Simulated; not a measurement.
# Be2H2 (singlet): the correlation ladder at distance Be1–Be2 = 5.724 Å, cc-pVDZ

Aim: climb from Hartree-Fock through coupled cluster and multireference methods for Be2H2 (singlet) at one geometry and basis, and see what each rung misses.

The runs use an electronic-structure code, Gaussian basis; cc-pVDZ, core rule «outside noble gas», up to 2 orbitals frozen.

The runs, in order: UHF; CCSD(T) on RHF; CCSD(T) on UHF; BCCD(T) on RHF; CISD; CCSDT(Q) on RHF; CCSDT(Q) on UHF; CASSCF and MRCISD+Q, 2 electrons in 2 orbitals; CASSCF and NEVPT2, 2 electrons in 2 orbitals; Full CI.

27 further runs of the same task are left out: 15 for a known fault of the program, 10 that didn't finish, 2 set aside as unsound or not needed.

## Step 1: The system

The geometry derives from a PBE0/def2-TZVP stationary point (not a proven minimum). One bond is set to the value named and the two fragments are kept rigid.

4 atoms, charge 0, spin multiplicity 1.

Atoms are counted from 1 here; the program's logs count them from 0.

Bond lengths: Be1–H3 1.348 Å, Be2–H4 1.348 Å.

In the tables R marks a restricted determinant and U an unrestricted one; 'pair' is the active space of 2 electrons in 2 orbitals; energies count from the table's Hartree-Fock row.

## Step 2: UHF

in.yaml reads:

```yaml
crystal:
  periodic: [false, false, false]
  atoms:
    - {symbol: Be, position_ang: [0.000000, 0.000000, 2.862000]}
    - {symbol: Be, position_ang: [0.000000, 0.000000, -2.862000]}
    - {symbol: H, position_ang: [0.000000, 0.000000, 4.209518]}
    - {symbol: H, position_ang: [0.000000, 0.000000, -4.209518]}
basis:
  gaussian: {orbitals: cc-pVDZ}
magnetization: {spin_polarized: true, initial_magnetization: 0}
hamiltonian: {xc: hf}
output: {orbitals: {seedname: orbitals}}
```

The run is started by

```
dft run in.yaml --threads 1 --pin off --events-out ev --progress --plain --max-ram 2393MiB
```

Output:

```text
Functional definition: HF
  name "HF"
  cite "Fock, Z. Phys. 61, 126 (1930) doi:10.1007/BF01340294"
  parent pbe
  exchange = exact_x
  correlation = 0
428 factors; their error is unknown
mean field evaluation 1: about -820.2832 eV, gradient 6.8e0 eV
mean field evaluation 2: about -821.3598 eV, gradient 2.7e0 eV
mean field evaluation 4: about -821.5676 eV, gradient 4.8e-2 eV
mean field evaluation 8: about -821.5554 eV, gradient 9.7e-3 eV
mean field evaluation 16: about -822.0553 eV, gradient 3.2e0 eV
mean field evaluation 32: about -824.0290 eV, gradient 4.1e0 eV
mean field -824.48821949 eV, -30.2993832082 hartree, gradient 6.0e-5 eV, S^2 1.000387; 2 other end points of the search recorded, 0 dependent functions left out
reference -824.48821949 eV, -30.2993832082 hartree; 5, 5 occupied and 33, 33 virtual orbitals, 428 factors
Total energy: -824.48821949 eV, -30.2993832082 hartree
```

Run time: 0.15 s. Hardware: 1 thread of Arm Neoverse V1, shared host.

From the report: ⟨S²⟩ of the determinant 1.000 (pure singlet: 0.00). The determinant is far from a pure spin state, so its energy mixes those of several spin states (harmless only where they are near-degenerate, as at dissociation).

The unrestricted solution breaks the spin symmetry, so the restricted determinant is unstable here.

## Step 3: CCSD(T) on RHF

Edit in.yaml of step 2 so:

```diff
@@ -9,4 +9,3 @@
   gaussian: {orbitals: cc-pVDZ}
-magnetization: {spin_polarized: true, initial_magnetization: 0}
-hamiltonian: {xc: hf}
-output: {orbitals: {seedname: orbitals}}
+magnetization: {spin_polarized: false}
+correlation: {method: ccsd_t, electrons: outside_noble_gas}
```

The command is unchanged.

Output, shortened:

```text
Functional definition: HF
  name "HF"
  cite "Fock, Z. Phys. 61, 126 (1930) doi:10.1007/BF01340294"
  parent pbe
[...]
348 factors; integrals over basis functions are off by at most 9.0e-4 eV
[...]
mean field -821.55539492 eV, -30.1916038932 hartree, gradient 7.8e-7 eV, S^2 0.000000; 1 other end points of the search recorded, 0 dependent functions left out; unrestricted orbitals would lower it
determinant -821.55539492 eV, -30.1916038932 hartree, with singles and doubles -825.83162405 eV, -30.3487524150 hartree
determinant -820.52815636 eV, -30.1538535724 hartree, with singles and doubles -825.47823937 eV, -30.3357657676 hartree
determinant -821.55539492 eV, -30.1916038932 hartree, with singles and doubles -826.32233769 eV, -30.3667858087 hartree
determinant -820.52815636 eV, -30.1538535724 hartree, with singles and doubles -826.27770712 eV, -30.3651456657 hartree
[...]
unrestricted determinant -824.48811229 eV, -30.2993792686 hartree, S^2 1.0004
2 core orbitals not correlated: weight in the atoms' cores, before any rotation towards them, 1.000 or more for the frozen orbitals, at most 0.000 for the correlated occupied ones
reference -821.55539492 eV, -30.1916038932 hartree; 3, 3 occupied and 33, 33 virtual orbitals, 348 factors
second order -3.17488272 eV of doubles, -0.00000000 eV of singles
cycle   1  -3.03884146 eV  change   -9.2e-1 eV  update   1.5e-1
[...]
cycle  17  -4.76693995 eV  change    1.1e-6 eV  update   3.7e-7
perturbative correction -0.32274421 eV, -0.0118606309 hartree
WARN: these amplitudes may be one of several solutions (largest doubles amplitude 0.81, level shift 5.15 eV)
Total energy: -826.64507908 eV, -30.3786463361 hartree
```

Wall time 0.78 s (1 thread of Arm Neoverse V1, shared host).

From the report: correlation -5.0897 eV; T1 0.059; largest double amplitude 0.81. The report flags that the cluster equations may have other roots.

## Step 4: CCSD(T) on UHF

Edit in.yaml of step 3 so:

```diff
@@ -9,3 +9,3 @@
   gaussian: {orbitals: cc-pVDZ}
-magnetization: {spin_polarized: false}
+magnetization: {spin_polarized: true, initial_magnetization: 0}
 correlation: {method: ccsd_t, electrons: outside_noble_gas}
```

Same command.

Output, shortened:

```text
Functional definition: HF
  name "HF"
  cite "Fock, Z. Phys. 61, 126 (1930) doi:10.1007/BF01340294"
  parent pbe
[...]
348 factors; integrals over basis functions are off by at most 9.0e-4 eV
[...]
mean field -824.48811229 eV, -30.2993792686 hartree, gradient 9.1e-6 eV, S^2 1.000387; 11 other end points of the search recorded, 0 dependent functions left out
determinant -824.48811229 eV, -30.2993792686 hartree, with singles and doubles -826.58252156 eV, -30.3763473895 hartree
determinant -821.87161438 eV, -30.2032247440 hartree, with singles and doubles -824.03163833 eV, -30.2826041600 hartree
determinant -821.09405756 eV, -30.1746500579 hartree, with singles and doubles -825.54264377 eV, -30.3381325856 hartree
determinant -821.55539492 eV, -30.1916038932 hartree, with singles and doubles -825.86475117 eV, -30.3499698142 hartree
2 core orbitals not correlated: weight in the atoms' cores, before any rotation towards them, 1.000 or more for the frozen orbitals, at most 0.000 for the correlated occupied ones
reference -824.48811229 eV, -30.2993792686 hartree; 3, 3 occupied and 33, 33 virtual orbitals, 348 factors
second order -1.49870414 eV of doubles, -0.00000000 eV of singles
cycle   1  -2.06262932 eV  change   -1.0e-1 eV  update   2.0e-2
[...]
cycle  14  -2.07768983 eV  change    1.4e-6 eV  update   5.1e-6
perturbative correction -0.02157489 eV, -0.0007928625 hartree
Total energy: -826.58737701 eV, -30.3765258241 hartree
```

It took 1.3 s on 1 thread of Arm Neoverse V1, shared host.

From the report: ⟨S²⟩ of the determinant 1.000 (pure singlet: 0.00); correlation -2.0993 eV; T1 0.014; largest double amplitude 0.04. The determinant is far from a pure spin state, so its energy mixes those of several spin states (harmless only where they are near-degenerate, as at dissociation).

## Step 5: BCCD(T) on RHF

Edit in.yaml of step 4 so:

```diff
@@ -9,3 +9,3 @@
   gaussian: {orbitals: cc-pVDZ}
-magnetization: {spin_polarized: true, initial_magnetization: 0}
-correlation: {method: ccsd_t, electrons: outside_noble_gas}
+magnetization: {spin_polarized: false}
+correlation: {method: bccd_t, electrons: outside_noble_gas}
```

Same command.

Output, shortened:

```text
Functional definition: HF
  name "HF"
  cite "Fock, Z. Phys. 61, 126 (1930) doi:10.1007/BF01340294"
  parent pbe
[...]
348 factors; integrals over basis functions are off by at most 9.0e-4 eV
[...]
mean field -821.55539492 eV, -30.1916038932 hartree, gradient 7.8e-7 eV, S^2 0.000000; 1 other end points of the search recorded, 0 dependent functions left out; unrestricted orbitals would lower it
determinant -821.55539492 eV, -30.1916038932 hartree, with singles and doubles -825.83162405 eV, -30.3487524150 hartree
determinant -820.52815636 eV, -30.1538535724 hartree, with singles and doubles -825.47823937 eV, -30.3357657676 hartree
determinant -821.55539492 eV, -30.1916038932 hartree, with singles and doubles -826.32233769 eV, -30.3667858087 hartree
determinant -820.52815636 eV, -30.1538535724 hartree, with singles and doubles -826.27770712 eV, -30.3651456657 hartree
[...]
unrestricted determinant -824.48811229 eV, -30.2993792686 hartree, S^2 1.0004
2 core orbitals not correlated: weight in the atoms' cores, before any rotation towards them, 1.000 or more for the frozen orbitals, at most 0.000 for the correlated occupied ones
reference -821.55539492 eV, -30.1916038932 hartree; 3, 3 occupied and 33, 33 virtual orbitals, 348 factors
second order -3.17488272 eV of doubles, -0.00000000 eV of singles
cycle   1  -4.81627790 eV  change   -4.9e-2 eV  update   1.7e-2
[...]
cycle  13  -4.76599584 eV  change    2.5e-7 eV  update   1.5e-7
perturbative correction -0.31149700 eV, -0.0114473036 hartree
WARN: these amplitudes may be one of several solutions (largest doubles amplitude 0.80, level shift 5.15 eV)
Total energy: -826.63288777 eV, -30.3781983135 hartree
```

Run time: 0.93 s. Hardware: 1 thread of Arm Neoverse V1, shared host.

From the report: correlation -5.0775 eV; largest double amplitude 0.80. The report flags that the cluster equations may have other roots.

## Step 6: CISD

Edit in.yaml of step 5 so:

```diff
@@ -9,3 +9,2 @@
   gaussian: {orbitals: cc-pVDZ}
-magnetization: {spin_polarized: false}
-correlation: {method: bccd_t, electrons: outside_noble_gas}
+correlation: {active_space: {ras: {orbitals: [3, 0, 33], electrons: 6, max_holes: 2, max_particles: 2}, fixed_orbitals: true}}
```

Launched as before.

Output:

```text
Functional definition: HF
  name "HF"
  cite "Fock, Z. Phys. 61, 126 (1930) doi:10.1007/BF01340294"
  parent pbe
  exchange = exact_x
  correlation = 0
348 factors; integrals over basis functions are off by at most 9.0e-4 eV
mean field evaluation 1: about -820.2025 eV, gradient 9.6e0 eV
mean field evaluation 2: about -820.2476 eV, gradient 9.7e0 eV
mean field evaluation 4: about -821.5561 eV, gradient 4.5e-1 eV
mean field evaluation 8: about -821.5554 eV, gradient 7.5e-5 eV
mean field evaluation 16: about -820.5281 eV, gradient 6.8e-2 eV
mean field -821.55539492 eV, -30.1916038932 hartree, gradient 7.8e-7 eV, S^2 0.000000; 1 other end points of the search recorded, 0 dependent functions left out
reference -821.55539492 eV, -30.1916038932 hartree; 5, 5 occupied and 33, 33 virtual orbitals, 348 factors
state -825.67569491 eV, -30.3430221248 hartree
Total energy: -825.67569491 eV, -30.3430221248 hartree
```

Wall time 1 s (1 thread of Arm Neoverse V1, shared host).

From the report: 2,154 determinants.

## Step 7: CCSDT(Q) on RHF

Edit in.yaml of step 6 so:

```diff
@@ -9,2 +9,3 @@
   gaussian: {orbitals: cc-pVDZ}
-correlation: {active_space: {ras: {orbitals: [3, 0, 33], electrons: 6, max_holes: 2, max_particles: 2}, fixed_orbitals: true}}
+magnetization: {spin_polarized: false}
+correlation: {method: ccsdt_q, electrons: outside_noble_gas}
```

Same command.

Output, shortened:

```text
Functional definition: HF
  name "HF"
  cite "Fock, Z. Phys. 61, 126 (1930) doi:10.1007/BF01340294"
  parent pbe
[...]
650 factors; integrals over basis functions are off by at most 1.6e-7 eV
[...]
mean field -821.55539272 eV, -30.1916038124 hartree, gradient 1.4e-6 eV, S^2 0.000000; 1 other end points of the search recorded, 0 dependent functions left out; unrestricted orbitals would lower it
determinant -821.55539272 eV, -30.1916038124 hartree, with singles and doubles -825.83170466 eV, -30.3487553775 hartree
determinant -820.52820189 eV, -30.1538552455 hartree, with singles and doubles -825.47834978 eV, -30.3357698250 hartree
determinant -821.55539272 eV, -30.1916038124 hartree, with singles and doubles -826.32244358 eV, -30.3667897002 hartree
determinant -820.52820189 eV, -30.1538552455 hartree, with singles and doubles -826.27780516 eV, -30.3651492684 hartree
[...]
unrestricted determinant -824.48821669 eV, -30.2993831053 hartree, S^2 1.0004
2 core orbitals not correlated: weight in the atoms' cores, before any rotation towards them, 1.000 or more for the frozen orbitals, at most 0.000 for the correlated occupied ones
reference -821.55539272 eV, -30.1916038124 hartree; 3, 3 occupied and 33, 33 virtual orbitals, 650 factors
second order -3.17504971 eV of doubles, -0.00000000 eV of singles
cycle   1  -3.03890168 eV  change   -9.2e-1 eV  update   1.5e-1
[...]
cycle  25  -5.04082484 eV  change    2.7e-7 eV  update   4.0e-8
perturbative correction -0.01269624 eV, -0.0004665782 hartree
WARN: these amplitudes may be one of several solutions (largest doubles amplitude 0.88, level shift 5.15 eV)
Total energy: -826.60891380 eV, -30.3773172866 hartree
```

Run time: 4 s. Hardware: 1 thread of Arm Neoverse V1, shared host.

From the report: correlation -5.0535 eV; T1 0.062; largest double amplitude 0.88. The report flags that the cluster equations may have other roots.

(Continued in part 2 of 2.)
